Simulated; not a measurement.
# TaN: single points about a listed cell, part 2 of 2

A set of self-consistent runs on TaN under further strains and shifts, swapped elements, other functionals, to map its energy surface near the listed cell.

DFT PBEsol, scalar-relativistic, plane waves, PAW.

### 4 Another functional, on a distorted cell: LDA

The change: strain xx, yy, zz, yz, xz, xy = -0.8, -0.8, -0.8, +0.0, +0.0, +0.0 %.

Contents of input.yaml:

```yaml
crystal:
  lattice:
    - [5.15500442, 0.0, 0.0]
    - [-2.57750221, 4.4643647844, 0.0]
    - [0.0, 0.0, 2.88803221]
  atoms:
    - { symbol: Ta, position: [0.3333333333, 0.6666666667, 0.5] }
    - { symbol: Ta, position: [0.6666666667, 0.3333333333, 0.5] }
    - { symbol: Ta, position: [0.0, 0.0, 0.0] }
    - { symbol: "N", position: [0.39285, 0.0, 0.0] }
    - { symbol: "N", position: [0.60715, 0.60715, 0.0] }
    - { symbol: "N", position: [0.0, 0.39285, 0.0] }
basis:
  ecutwfc: 420
kpoints:
  mp_grid: { grid: [9, 9, 12] }
hamiltonian:
  xc: lda
scf:
  occupations: { method: gaussian, width: 0.1 }
output:
  forces: true
  stress: true
  eigenvalues: true
  populations: true
```

Standard output:

```text
Warning: RAYON_NUM_THREADS=1 ignored (pool sized by the plan → 1); use --threads N
Engine: dft, x86_64-unknown-linux-gnu
Pseudopotentials: kind: paw
Pseudopotential: Ta, paw, valence charge 13, recommended cutoff 420 eV (normal), Ta.paw
Pseudopotential: N, paw, valence charge 5, recommended cutoff 420 eV (normal), N.paw
Functional definition: SPW92
  exchange = slater_x
  correlation = pw_c
Crystal: 6 atoms, lattice volume = 66.465 Å³
Basis set: ecut = 420 eV, 1287 PW (Γ)
Bands: 33, of which v1, the nominal top of the filled ones, is band 27 counted from 1 (26 counted from 0)
Symmetry: 12 space group operations
Space group: P-62m (ITA 189), of the structure as read, at distance tolerance 4.1e-5 Å
k-points: 84 of 972 (time reversal used)
Non-local potential: Ta, projectors of the file, l = 0: 3, l = 1: 2, l = 2: 2, l = 3: 1
Non-local potential: N, projectors of the file, l = 0: 2, l = 1: 2, l = 2: 1
PAW form: soft (Blöchl's): semilocal exchange-correlation on the pseudo side does not see the compensation charge
PAW frozen core: Ta, regenerated for the run's functional, and the local potential with it (the file was generated under x = pbe(κ = 0.804, μ = 0.2195149727645171), c = pbe(β = 0.06672455060314922))
PAW frozen core: N, regenerated for the run's functional, and the local potential with it (the file was generated under x = pbe(κ = 0.804, μ = 0.2195149727645171), c = pbe(β = 0.06672455060314922))
PAW one-centre angular grid: Ta, 590 points (default); XC on 64 Gauss nodes
PAW one-centre angular grid: N, 110 points (default); XC on 64 Gauss nodes
Initial density: superposition of atomic densities (neutral atoms: chi_scale 0, normalization atom), corrected by the library's trained network
Initial wavefunctions: pseudopotential atomic-orbital guess
Functional: x = slater, c = lda
SCF iter   1: F=—  HF=-30177.850468 eV  |F-HF|=—  |Δ(HF+E_count)|=         —  Δρ=1.09e-2  dr2=7.02e-2  ethr=1.77e-3  ⟨swp⟩=5.5  Hψ=11398  notcnv=0
preconditioner: auto → Kerker (q_TF=auto, 2.635 Å⁻¹)  [metal: Δε(μ)=0.089 eV  Ē_g=9.571 eV  σ=0.100 eV  W_gap=0.47  n_scr=26 (ndim 8)  ℏωp=24.9 eV  f_vac=0.000  D(μ)=0.33/eV (n_scr^D=0)]
SCF iter   2: F=—  HF=-30177.836870 eV  |F-HF|=—  |Δ(HF+E_count)|=   1.36e-2  Δρ=5.21e-3  dr2=1.20e-2  ethr=1.30e-4  ⟨swp⟩=1.4  Hψ=3563  notcnv=0
SCF iter   3: F=—  HF=-30177.834149 eV  |F-HF|=—  |Δ(HF+E_count)|=   2.72e-3  Δρ=2.00e-3  dr2=2.47e-3  ethr=2.23e-5  ⟨swp⟩=1.9  Hψ=3709  notcnv=0
SCF iter   4: F=—  HF=-30177.833494 eV  |F-HF|=—  |Δ(HF+E_count)|=   6.55e-4  Δρ=4.12e-4  dr2=7.37e-5  ethr=4.57e-6  ⟨swp⟩=2.0  Hψ=3822  notcnv=0
SCF iter   5: F=—  HF=-30177.833489 eV  |F-HF|=—  |Δ(HF+E_count)|=   4.69e-6  Δρ=6.03e-5  dr2=2.06e-6  ethr=1.37e-7  ⟨swp⟩=2.3  Hψ=3902  notcnv=0
SCF iter   6: F=—  HF=-30177.833489 eV  |F-HF|=—  |Δ(HF+E_count)|=   1.90e-7  Δρ=1.65e-5  dr2=1.78e-7  ethr=3.81e-9  ⟨swp⟩=2.7  Hψ=4522  notcnv=0
SCF iter   7: F=-30177.833489 eV  HF=-30177.833489 eV  |F-HF|=2.30e-9  |Δ(HF+E_count)|=   3.17e-8  Δρ=2.89e-6  dr2=5.73e-9  ethr=1.85e-10  ⟨swp⟩=9.0  Hψ=10983  notcnv=0
SCF 1 converged in 7 iterations: F = -30177.833489 eV  dr2 = 5.73e-9
SCF converged after 7 iterations
Free energy (F): -30177.833489 eV
Harris-Foulkes:  -30177.833489 eV  (|F-HF|=2.30e-9)
Internal energy: -30177.831828 eV  (E = F + TS)
E sigma→0 (E₀):  -30177.832658 eV
Entropy (-TS):   -0.001661 eV (-0.277 meV/atom)
Fermi energy:    19.958277 eV
--- Per-component energies (eV) ---
  E_band       = -208.854873
  E_kinetic    = 1502.238288
  E_local      = -2004.413014  (includes V_loc(G=0)·N_el)
  E_nonlocal   = 202.521582
  E_hartree    = 677.257059
  E_xc         = -833.531326
  E_vxc        = -846.130772  (∫ρ·V_xc dr)
  E_paw        = -24803.200404  (= ΣΔE_a)
  E_vpaw       = -417.586851  (= ΣTr[D̂ρ^β])
  E_aug_tail   = 0.000794  (compensation charges beyond the density's cutoff)
  E_ewald      = -4919.721649
  E_core_change = 1.016840  (= ΣΔE_core)
  E_smearing   = -0.001661  (= −TS)
  E_closure    = 0.000000  (closes the sum)
  Σ components = -30177.833489   (vs F -30177.833489, Δ=0.00e0)
--- Forces (eV/Å), atoms counted from 1 ---
  atom   1  Ta    -0.00000000     0.00000000     0.00000000
  atom   2  Ta     0.00000000    -0.00000000     0.00000000
  atom   3  Ta     0.00000000     0.00000000    -0.00000000
  atom   4  N      0.04887729     0.00000000     0.00000000
  atom   5  N     -0.02443864    -0.04232897     0.00000000
  atom   6  N     -0.02443864     0.04232897     0.00000000
  max |Σ_I F_I| component: 5.84e-17 eV/Å
--- Stress (GPa, compression-positive) ---
       -1.673947      -0.000000      -0.000000
        0.000000      -1.673947       0.000000
       -0.000000       0.000000      -3.532701
  P = ⅓ Tr σ = -2.2935 GPa (-22.935 kbar)
--- Band table (eV; the first three rows and the last of 84) ---
  k-point 0: bands = ["-49.3765", "-49.3257", "-48.7438", "-16.2464", "-16.2464", "-15.8722", "-15.8722", "-15.6790", "-15.5584", "-15.4271", "-15.4271", "-14.7607", "1.5583", "4.4449", "4.4449", "10.3385", "13.2441", "13.2441", "13.2921", "13.9960", "13.9960", "14.7645", "14.7645", "15.5747", "16.5276", "17.9330", "18.9293", "18.9293", "20.4313", "20.4313", "21.7477", "21.8600", "21.8600"]
  k-point 1: bands = ["-49.3731", "-49.3224", "-48.7409", "-16.2355", "-16.2355", "-15.8604", "-15.8604", "-15.7460", "-15.6181", "-15.4266", "-15.4266", "-14.8117", "1.6993", "4.4021", "4.4021", "10.5817", "13.1041", "13.1041", "13.4184", "13.9399", "13.9399", "14.7426", "14.7426", "15.1737", "16.7800", "18.2873", "18.5810", "18.5810", "20.8721", "20.8721", "21.8642", "21.9009", "21.9009"]
  k-point 2: bands = ["-49.3638", "-49.3135", "-48.7329", "-16.2056", "-16.2056", "-15.9254", "-15.8274", "-15.8274", "-15.7785", "-15.4261", "-15.4261", "-14.9490", "2.0933", "4.2821", "4.2821", "11.2651", "12.7309", "12.7309", "13.5420", "13.8938", "13.8938", "14.5063", "14.5657", "14.5657", "17.5336", "18.1703", "18.1703", "19.1152", "21.3359", "21.3359", "21.8782", "21.8782", "22.2073"]
  k-point 83: bands = ["-49.3012", "-49.3012", "-48.7004", "-16.5222", "-16.5222", "-16.1549", "-15.8754", "-15.8754", "-15.6139", "-15.4541", "-15.4311", "-15.4311", "3.3983", "4.1700", "4.1700", "11.6156", "11.6156", "12.4366", "12.4366", "12.8189", "12.9602", "13.1586", "15.8341", "15.8341", "17.2501", "17.2501", "18.2145", "22.4485", "22.4485", "22.4984", "22.5587", "22.5587", "23.7693"]
--- Löwdin populations: 6 sites ---
  site symbol       q [e]
     0     Ta     12.1906
     1     Ta     12.1906
     2     Ta     12.4189
     3      N      5.6440
     4      N      5.6440
     5      N      5.6440
  spilling = 0.004958 (of n_electrons = 54.000000)
```

It took 18 s on 1 thread of an x86-64 CPU, shared host; peak memory 0.45 GiB.

Site by site:

```
atom  Löwdin electrons
 Ta1             12.19
 Ta2             12.19
 Ta3             12.42
  N4              5.64
  N5              5.64
  N6              5.64
```

The Löwdin counts miss 0.27 of the 54 electrons, which the atomic orbitals do not span, so they are no charges.

### 5 A distortion of lower symmetry

The change: strain xx, yy, zz, yz, xz, xy = +7.5, +7.5, -1.5, +0.0, +0.0, +0.0 %; atoms moved by 0.06 Å root mean square, at most 0.07 Å.

Contents of input.yaml:

```yaml
crystal:
  lattice:
    - [5.5877273722, 0.0, 0.0]
    - [-2.7938636861, 4.8391138538, 0.0]
    - [0.0, 0.0, 2.86847029]
  atoms:
    - { symbol: Ta, position: [0.3333333333, 0.6666666667, 0.5164410573] }
    - { symbol: Ta, position: [0.6666666667, 0.3333333333, 0.5164410573] }
    - { symbol: Ta, position: [0.0, 0.0, 0.0171839894] }
    - { symbol: "N", position: [0.3832681593, 0.0, -0.0166887013] }
    - { symbol: "N", position: [0.6167318407, 0.6167318407, -0.0166887013] }
    - { symbol: "N", position: [0.0, 0.3832681593, -0.0166887013] }
basis:
  ecutwfc: 420
kpoints:
  mp_grid: { grid: [9, 9, 12] }
hamiltonian:
  xc: pbesol
scf:
  occupations: { method: gaussian, width: 0.1 }
output:
  forces: true
  stress: true
  eigenvalues: true
```

Standard output:

```text
Warning: RAYON_NUM_THREADS=1 ignored (pool sized by the plan → 1); use --threads N
[... 7 set-up lines as earlier in the session ...]
Crystal: 6 atoms, lattice volume = 77.562 Å³
Basis set: ecut = 420 eV, 1533 PW (Γ), exchange–correlation on 80×80×40 points (8 copies of the dense FFT grid, shifted against one another)
Bands: 33, of which v1, the nominal top of the filled ones, is band 27 counted from 1 (26 counted from 0)
Symmetry: 6 space group operations
Space group: P31m (ITA 157), of the structure as read, at distance tolerance 4.3e-5 Å
k-points: 119 of 972 (time reversal used)
[... 10 set-up lines as earlier in the session ...]
SCF iter   1: F=—  HF=-30561.237432 eV  |F-HF|=—  |Δ(HF+E_count)|=         —  Δρ=1.21e-2  dr2=1.46e-1  ethr=1.77e-3  ⟨swp⟩=5.1  Hψ=15982  notcnv=0
preconditioner: auto → Kerker (q_TF=auto, 2.569 Å⁻¹)  [metal: Δε(μ)=0.077 eV  Ē_g=8.539 eV  σ=0.100 eV  W_gap=0.36  n_scr=26 (ndim 8)  ℏωp=23.1 eV  f_vac=0.000  D(μ)=0.42/eV (n_scr^D=0)]
SCF iter   2: F=—  HF=-30561.214167 eV  |F-HF|=—  |Δ(HF+E_count)|=   2.33e-2  Δρ=4.75e-3  dr2=2.06e-2  ethr=2.71e-4  ⟨swp⟩=1.5  Hψ=5120  notcnv=0  defer=12
SCF iter   3: F=—  HF=-30561.210647 eV  |F-HF|=—  |Δ(HF+E_count)|=   3.52e-3  Δρ=2.18e-3  dr2=4.61e-3  ethr=3.81e-5  ⟨swp⟩=2.6  Hψ=5049  notcnv=0  defer=13
SCF iter   4: F=—  HF=-30561.209572 eV  |F-HF|=—  |Δ(HF+E_count)|=   1.07e-3  Δρ=6.19e-4  dr2=3.50e-4  ethr=8.55e-6  ⟨swp⟩=2.0  Hψ=5357  notcnv=0  defer=13
SCF iter   5: F=—  HF=-30561.209497 eV  |F-HF|=—  |Δ(HF+E_count)|=   7.56e-5  Δρ=2.08e-4  dr2=2.94e-5  ethr=6.49e-7  ⟨swp⟩=2.0  Hψ=5253  notcnv=0  defer=13
SCF iter   6: F=—  HF=-30561.209466 eV  |F-HF|=—  |Δ(HF+E_count)|=   3.07e-5  Δρ=3.72e-5  dr2=1.08e-6  ethr=5.45e-8  ⟨swp⟩=2.7  Hψ=6284  notcnv=0  defer=28
SCF iter   7: F=-30561.209466 eV  HF=-30561.209466 eV  |F-HF|=1.03e-8  |Δ(HF+E_count)|=   1.92e-8  Δρ=6.24e-6  dr2=3.11e-8  ethr=1.85e-10  ⟨swp⟩=8.3  Hψ=18313  notcnv=0
SCF 1 converged in 7 iterations: F = -30561.209466 eV  dr2 = 3.11e-8
SCF converged after 7 iterations
Free energy (F): -30561.209466 eV
Harris-Foulkes:  -30561.209466 eV  (|F-HF|=1.03e-8)
Internal energy: -30561.207675 eV  (E = F + TS)
E sigma→0 (E₀):  -30561.208570 eV
Entropy (-TS):   -0.001791 eV (-0.299 meV/atom)
Fermi energy:    16.800829 eV
--- Per-component energies (eV) ---
  E_band       = -359.445793
  E_kinetic    = 1471.516996
  E_local      = -2318.496280  (includes V_loc(G=0)·N_el)
  E_nonlocal   = 184.097963
  E_hartree    = 768.325057
  E_xc         = -824.503570
  E_vxc        = -832.990521  (∫ρ·V_xc dr)
  E_paw        = -25182.387968  (= ΣΔE_a)
  E_vpaw       = -400.222571  (= ΣTr[D̂ρ^β])
  E_aug_tail   = 0.000722  (compensation charges beyond the density's cutoff)
  E_ewald      = -4660.485831
  E_core_change = 0.725236  (= ΣΔE_core)
  E_smearing   = -0.001791  (= −TS)
  E_closure    = 0.000000  (closes the sum)
  Σ components = -30561.209466   (vs F -30561.209466, Δ=0.00e0)
--- Forces (eV/Å), atoms counted from 1 ---
  atom   1  Ta     0.00000000    -0.00000000    -1.06829424
  atom   2  Ta     0.00000000     0.00000000    -1.06829424
  atom   3  Ta     0.00000000    -0.00000000    -0.91343037
  atom   4  N      0.09270617     0.00000000     1.01667348
  atom   5  N     -0.04635309    -0.08028590     1.01667348
  atom   6  N     -0.04635309     0.08028590     1.01667348
  max |Σ_I F_I| component: 1.61e-6 eV/Å
--- Stress (GPa, compression-positive) ---
      -41.700213       0.000000       0.000000
        0.000000     -41.700213       0.000000
        0.000000       0.000000     -10.854033
  P = ⅓ Tr σ = -31.4182 GPa (-314.182 kbar)
--- Band table (eV; the first three rows and the last of 119) ---
  k-point 0: bands = ["-52.7186", "-52.7021", "-52.0228", "-19.3307", "-19.3307", "-19.1343", "-19.1343", "-18.8354", "-18.7920", "-18.6315", "-18.6315", "-17.9358", "-0.3928", "1.5354", "1.5354", "8.3773", "10.6978", "10.7804", "10.7804", "11.8335", "11.8335", "12.5833", "12.5833", "12.9835", "13.9163", "14.9567", "15.8032", "15.8032", "17.0387", "18.0342", "18.1348", "18.1348", "18.6922"]
  k-point 1: bands = ["-52.7152", "-52.6988", "-52.0197", "-19.3220", "-19.3220", "-19.1266", "-19.1266", "-18.8962", "-18.8492", "-18.6271", "-18.6271", "-17.9882", "-0.2795", "1.5333", "1.5333", "8.6039", "10.7524", "10.7524", "10.8474", "11.6978", "11.6978", "12.4690", "12.4690", "12.7191", "14.0571", "15.2268", "15.6864", "15.6864", "17.1878", "18.1990", "18.1990", "18.2240", "18.7973"]
  k-point 2: bands = ["-52.7061", "-52.6897", "-52.0112", "-19.2982", "-19.2982", "-19.1055", "-19.1055", "-19.0596", "-19.0032", "-18.6152", "-18.6152", "-18.1291", "0.0381", "1.5255", "1.5255", "9.2347", "10.5505", "10.5505", "11.1762", "11.5821", "11.5821", "11.9453", "12.0723", "12.0723", "14.8103", "15.5046", "15.5046", "15.9294", "17.6322", "18.2141", "18.2141", "18.6283", "18.6283"]
  k-point 118: bands = ["-52.7070", "-52.7070", "-52.0197", "-19.3432", "-19.2290", "-19.2290", "-19.0886", "-18.8733", "-18.8733", "-18.6316", "-18.6316", "-17.9885", "0.7280", "0.7280", "1.2535", "9.2689", "9.2689", "9.4431", "11.8670", "11.8670", "12.3453", "12.4686", "12.9013", "12.9013", "13.6926", "14.4256", "14.4256", "18.0806", "18.2653", "18.2653", "18.4122", "19.3437", "19.3437"]
```

Run time: 25 s. Hardware: 1 thread of an x86-64 CPU, shared host; peak memory 0.55 GiB.

### 6 Results

The summary covers parts 1 to 2.

```
step                                               case  energy (meV/atom)  pressure (GPa)  largest force (eV/Å)  gap on the mesh (eV)
                               listed cell, run earlier                  0            -3.8                  0.02                  0.00
   3  substitution of an element, cell strained: N → As                n/a            26.0                  0.58                  0.00
   4       another functional, on a distorted cell: LDA                n/a            -2.3                  0.05                  0.00
   5                     a distortion of lower symmetry             +295.3           -31.4                  1.07                  0.00
```

Energies are counted from the listed cell, with the smearing taken to zero. Other atoms or functionals have another zero of energy (n/a). A gap of 0.00 means none on the mesh at this level.

The listed cell carries -3.8 GPa and forces up to 0.02 eV/Å at this level, so it is not this functional's equilibrium. The comparable points lie above the listed cell. The runs treat Ta without spin-orbit coupling.
